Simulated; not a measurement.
# SiGePH (singlet): correlated methods under varied settings

Aim: run SiGePH (singlet) at one geometry under a spread of methods and options, and see what each costs and gives.

The runs use an electronic-structure code, Gaussian basis; the settings change from run to run.

25 further runs of the same task are left out: 13 that didn't finish, 12 set aside as unsound or not needed.

### 1 The system

The geometry is a PBE0/def2-TZVP stationary point (not a proven minimum) of the parent state, kept for this charge and spin. No spin-orbit coupling is included. The filled d shell of Ge may be among the frozen orbitals whatever the setting's name suggests; the logs give the count.

4 atoms, charge 0, spin multiplicity 1.

Atoms are counted from 1 here; the program's logs count them from 0.

Bond lengths: Ge1–Si2 2.558 Å, Ge1–P3 2.213 Å, Si2–P3 2.167 Å, Si2–H4 1.507 Å. Angles: Si2–Ge1–P3 53.4°, Ge1–Si2–P3 55.1°, Ge1–Si2–H4 110.3°, P3–Si2–H4 121.4°, Ge1–P3–Si2 71.5°.

### 2 HF/def2-mTZVP

The input, in.yaml:

```yaml
crystal:
  periodic: [false, false, false]
  atoms:
    - {symbol: Ge, position_ang: [0.009806, 0.202438, 0.942821]}
    - {symbol: Si, position_ang: [-0.104787, 0.777489, -1.547135]}
    - {symbol: P, position_ang: [0.035461, -1.230007, -0.744318]}
    - {symbol: H, position_ang: [1.123418, 1.544418, -1.964550]}
basis:
  gaussian: {orbitals: def2-mTZVP}
magnetization: {spin_polarized: false}
hamiltonian: {xc: hf}
output: {orbitals: {seedname: orbitals}}
```

On the command line:

```bash
$ dft run in.yaml --threads 1 --pin off --events-out ev --progress --plain --max-ram 2393MiB
```

The program printed:

```text
Functional definition: HF
  name "HF"
  cite "Fock, Z. Phys. 61, 126 (1930) doi:10.1007/BF01340294"
  parent pbe
  exchange = exact_x
  correlation = 0
729 factors; integrals over basis functions are off by at most 8.0e-4 eV
mean field evaluation 1: about -73619.8538 eV, gradient 1.4e1 eV
mean field evaluation 2: about -73619.8559 eV, gradient 1.4e1 eV
mean field evaluation 4: about -73620.8508 eV, gradient 2.2e0 eV
mean field evaluation 8: about -73620.8953 eV, gradient 5.6e-2 eV
mean field evaluation 16: about -73620.6228 eV, gradient 1.5e0 eV
mean field evaluation 32: about -73620.0841 eV, gradient 6.8e0 eV
mean field evaluation 64: about -73619.9358 eV, gradient 7.6e-1 eV
mean field evaluation 96: about -73620.8953 eV, gradient 6.3e-5 eV
mean field -73620.89531402 eV, -2705.5180007549 hartree, gradient 1.9e-5 eV, S^2 0.000000; 1 other end points of the search recorded, 0 dependent functions left out
reference -73620.89531402 eV, -2705.5180007549 hartree; 31, 31 occupied and 52, 52 virtual orbitals, 729 factors
Total energy: -73620.89531402 eV, -2705.5180007549 hartree
```

Run time: 3 s. Hardware: 1 thread of Arm Neoverse V2, shared host.

### 3 MP2 on RHF/cc-pVDZ

Changes to in.yaml since step 2:

```diff
@@ -8,5 +8,4 @@
 basis:
-  gaussian: {orbitals: def2-mTZVP}
+  gaussian: {orbitals: cc-pVDZ}
 magnetization: {spin_polarized: false}
-hamiltonian: {xc: hf}
-output: {orbitals: {seedname: orbitals}}
+correlation: {method: mp2, electrons: valence}
```

Same command.

The program printed (excerpt; [...] marks lines left out):

```text
Functional definition: HF
  name "HF"
  cite "Fock, Z. Phys. 61, 126 (1930) doi:10.1007/BF01340294"
  parent pbe
[...]
748 factors; integrals over basis functions are off by at most 1.1e-3 eV
[...]
mean field -73620.24774939 eV, -2705.4942031938 hartree, gradient 1.8e-6 eV, S^2 0.000000; 4 other end points of the search recorded, 0 dependent functions left out; unrestricted orbitals would lower it
[...]
19 core orbitals not correlated: weight in the atoms' cores, before any rotation towards them, 1.000 or more for the frozen orbitals, at most 0.000 for the correlated occupied ones
reference -73620.24774939 eV, -2705.4942031938 hartree; 12, 12 occupied and 37, 37 virtual orbitals, 748 factors
second order -8.23188518 eV of doubles, -0.00000000 eV of singles
Total energy: -73628.47963457 eV, -2705.7967193943 hartree
```

Run time: 2.8 s. Hardware: 1 thread of Arm Neoverse V2, shared host.

### 4 CCSD/6-31G*

Changes to in.yaml since step 3:

```diff
@@ -8,4 +8,7 @@
 basis:
-  gaussian: {orbitals: cc-pVDZ}
+  gaussian: {orbitals: "6-31G*"}
 magnetization: {spin_polarized: false}
-correlation: {method: mp2, electrons: valence}
+hamiltonian: {xc: {name: B3LYP}}
+correlation: {method: ccsd, electrons: outside_noble_gas}
+accuracy: high
+scf: {lower_state_search: light}
```

The command is unchanged.

The program printed (excerpt; [...] marks lines left out):

```text
Functional definition: B3LYP
  name "B3LYP"
  cite "Stephens, Devlin, Chabalowski & Frisch, J. Phys. Chem. 98, 11623 (1994) doi:10.1021/j100096a001"
  cite "Becke, Phys. Rev. A 38, 3098 (1988) doi:10.1103/PhysRevA.38.3098"
  cite "Lee, Yang & Parr, Phys. Rev. B 37, 785 (1988) doi:10.1103/PhysRevB.37.785"
  cite "Vosko, Wilk & Nusair, Can. J. Phys. 58, 1200 (1980) doi:10.1139/p80-159"
[...]
1400 factors; integrals over basis functions are off by at most 4.8e-9 eV
[...]
mean field -73692.25691713 eV, -2708.1404912987 hartree, gradient 2.1e-8 eV, S^2 0.000000; 5 other end points of the search recorded, 0 dependent functions left out; unrestricted orbitals would lower it
unrestricted determinant -73613.11079655 eV, -2705.2319250145 hartree, S^2 1.1250
24 core orbitals not correlated: weight in the atoms' cores, before any rotation towards them, 0.999 or more for the frozen orbitals, at most 0.000 for the correlated occupied ones
reference -73611.49788417 eV, -2705.1726515781 hartree; 7, 7 occupied and 44, 44 virtual orbitals, 1400 factors
second order -7.82068082 eV of doubles, -0.31656382 eV of singles
cycle   1  -8.11077997 eV  change    1.6e-2 eV  update   1.1e-1
[...]
cycle  42  -8.56476499 eV  change  -1.8e-10 eV  update   1.1e-9
Total energy: -73620.06264916 eV, -2705.4874008859 hartree
```

Run time: 19 s. Hardware: 1 thread of Arm Neoverse V2, shared host; peak memory 0.27 GiB.

From the report: correlation -8.5648 eV; T1 0.027; largest double amplitude 0.12. The orbitals are Kohn-Sham ones, so correlation energy and T1 don't compare with those on Hartree-Fock orbitals.

### 5 CISD/STO-3G

The input, in.yaml:

```yaml
crystal:
  periodic: [false, false, false]
  atoms:
    - {symbol: Ge, position_ang: [0.009806, 0.202438, 0.942821]}
    - {symbol: Si, position_ang: [-0.104787, 0.777489, -1.547135]}
    - {symbol: P, position_ang: [0.035461, -1.230007, -0.744318]}
    - {symbol: H, position_ang: [1.123418, 1.544418, -1.964550]}
basis:
  gaussian: {orbitals: STO-3G}
correlation: {active_space: {ras: {orbitals: [7, 0, 6], electrons: 14, max_holes: 2, max_particles: 2}, fixed_orbitals: true}}
accuracy: high
output: {forces: true}
```

Same command.

The program printed (excerpt; [...] marks lines left out):

```text
Functional definition: HF
  name "HF"
  cite "Fock, Z. Phys. 61, 126 (1930) doi:10.1007/BF01340294"
  parent pbe
[...]
611 factors; integrals over basis functions are off by at most 4.4e-9 eV
[...]
mean field -72781.46747415 eV, -2674.6695966247 hartree, gradient 1.7e-8 eV, S^2 0.000000; 7 other end points of the search recorded, 0 dependent functions left out
reference -72781.46747415 eV, -2674.6695966247 hartree; 31, 31 occupied and 6, 6 virtual orbitals, 611 factors
state -72784.86443146 eV, -2674.7944325031 hartree
[...]
Total energy: -72784.86443146 eV, -2674.7944325031 hartree
Atom 0 at     0.009806     0.202438     0.942821 Å, force    -1.316780     1.599664    -1.932439 eV/Å
Atom 1 at    -0.104787     0.777489    -1.547135 Å, force     1.183217    -0.575183     5.766566 eV/Å
Atom 2 at     0.035461    -1.230007    -0.744318 Å, force     0.838583     0.360285    -2.407566 eV/Å
Atom 3 at     1.123418     1.544418    -1.964550 Å, force    -0.705021    -1.384767    -1.426561 eV/Å
Dipole moment:    -0.059660     0.032567    -0.379982 e Å
```

It took 1.9 s on 1 thread of Arm Neoverse V2, shared host.

From the report: 2,479 determinants.

### 6 HF/def2-SVP

The input, in.yaml:

```yaml
crystal:
  periodic: [false, false, false]
  atoms:
    - {symbol: Ge, position_ang: [0.009806, 0.202438, 0.942821]}
    - {symbol: Si, position_ang: [-0.104787, 0.777489, -1.547135]}
    - {symbol: P, position_ang: [0.035461, -1.230007, -0.744318]}
    - {symbol: H, position_ang: [1.123418, 1.544418, -1.964550]}
basis:
  gaussian: {orbitals: def2-SVP}
magnetization: {spin_polarized: true, initial_magnetization: 0}
hamiltonian: {xc: hf}
output: {orbitals: {seedname: orbitals}}
```

The command is unchanged.

The program printed (excerpt; [...] marks lines left out):

```text
Functional definition: HF
  name "HF"
  cite "Fock, Z. Phys. 61, 126 (1930) doi:10.1007/BF01340294"
  parent pbe
[...]
693 factors; integrals over basis functions are off by at most 8.8e-4 eV
[...]
mean field -73609.21582385 eV, -2705.0887874079 hartree, gradient 1.8e-5 eV, S^2 1.122788; 7 other end points of the search recorded, 0 dependent functions left out
reference -73609.21582385 eV, -2705.0887874079 hartree; 31, 31 occupied and 42, 42 virtual orbitals, 693 factors
Total energy: -73609.21582385 eV, -2705.0887874079 hartree
```

It took 14 s on 1 thread of Arm Neoverse V2, shared host.

From the report: ⟨S²⟩ of the determinant 1.123 (pure singlet: 0.00). The determinant is far from a pure spin state, so its energy mixes those of several spin states (harmless only where they are near-degenerate, as at dissociation).

### 7 BCCD(T) on UHF/cc-pVDZ

Changes to in.yaml since step 6:

```diff
@@ -8,5 +8,4 @@
 basis:
-  gaussian: {orbitals: def2-SVP}
+  gaussian: {orbitals: cc-pVDZ}
 magnetization: {spin_polarized: true, initial_magnetization: 0}
-hamiltonian: {xc: hf}
-output: {orbitals: {seedname: orbitals}}
+correlation: {method: bccd_t, electrons: outside_noble_gas}
```

Launched as before.

The program printed (excerpt; [...] marks lines left out):

```text
Functional definition: HF
  name "HF"
  cite "Fock, Z. Phys. 61, 126 (1930) doi:10.1007/BF01340294"
  parent pbe
[...]
748 factors; integrals over basis functions are off by at most 1.1e-3 eV
[...]
mean field -73621.10579588 eV, -2705.5257358209 hartree, gradient 9.9e-6 eV, S^2 1.124166; 18 other end points of the search recorded, 0 dependent functions left out
determinant -73621.10579588 eV, -2705.5257358209 hartree, with singles and doubles -73629.09706311 eV, -2705.8194094750 hartree
determinant -73620.92820861 eV, -2705.5192096091 hartree, with singles and doubles -73629.01320625 eV, -2705.8163277921 hartree
determinant -73620.24774939 eV, -2705.4942031938 hartree, with singles and doubles -73628.88197753 eV, -2705.8115052255 hartree
determinant -73619.68264352 eV, -2705.4734359363 hartree, with singles and doubles -73627.70907822 eV, -2705.7684019709 hartree
[...]
determinant -73620.92820861 eV, -2705.5192096091 hartree, with singles and doubles -73629.02218427 eV, -2705.8166577280 hartree
determinant -73620.24774939 eV, -2705.4942031938 hartree, with singles and doubles -73628.88572998 eV, -2705.8116431254 hartree
24 core orbitals not correlated: weight in the atoms' cores, before any rotation towards them, 0.999 or more for the frozen orbitals, at most 0.000 for the correlated occupied ones
reference -73621.10579588 eV, -2705.5257358209 hartree; 7, 7 occupied and 37, 37 virtual orbitals, 748 factors
second order -6.91831211 eV of doubles, -0.00000000 eV of singles
cycle   1  -7.97230822 eV  change    3.0e-2 eV  update   2.3e-2
[...]
cycle  24  -7.97385142 eV  change    1.0e-5 eV  update   1.1e-5
perturbative correction -0.49428936 eV, -0.0181647990 hartree
WARN: the results are in doubt because among natural orbitals full CI differs from the method by +0.252 eV
Total energy: -73629.57393666 eV, -2705.8369342547 hartree
In doubt: among natural orbitals full CI differs from the method by +0.252 eV
```

Run time: 55 s. Hardware: 1 thread of Arm Neoverse V2, shared host.

From the report: ⟨S²⟩ of the determinant 1.124 (pure singlet: 0.00); correlation -8.4681 eV; largest double amplitude 0.06. The determinant is far from a pure spin state, so its energy mixes those of several spin states (harmless only where they are near-degenerate, as at dissociation). Mind the lines of doubt at the end of the log.

### 8 The runs in one table

 † marks a result that the program doubts.

| level | correlated | functions | energy (eV) | time |
| --- | --- | --- | --- | --- |
| HF/def2-mTZVP |  | 83 | -73620.8953 | 3 s |
| MP2 on RHF/cc-pVDZ | valence | 68 | -73628.4796 | 2.8 s |
| CCSD/6-31G* (on B3LYP orbitals) | outside noble gas | 75 | -73620.0626 | 19 s |
| CISD/STO-3G | outside noble gas | 37 | -72784.8644 | 1.9 s |
| HF/def2-SVP |  | 73 | -73609.2158 | 14 s |
| BCCD(T) on UHF/cc-pVDZ † | outside noble gas | 68 | -73629.5739 | 55 s |

### 9 Outcome

```
quantity                           value
    runs                               6
quickest              CISD/STO-3G, 1.9 s
 slowest  BCCD(T) on UHF/cc-pVDZ †, 55 s
```

In words: Total energies in different bases, with other cores or another treatment of relativity can't be set against each other. BCCD(T) on UHF/cc-pVDZ † took 29 times as long as CISD/STO-3G; the jobs differ in more than the method.
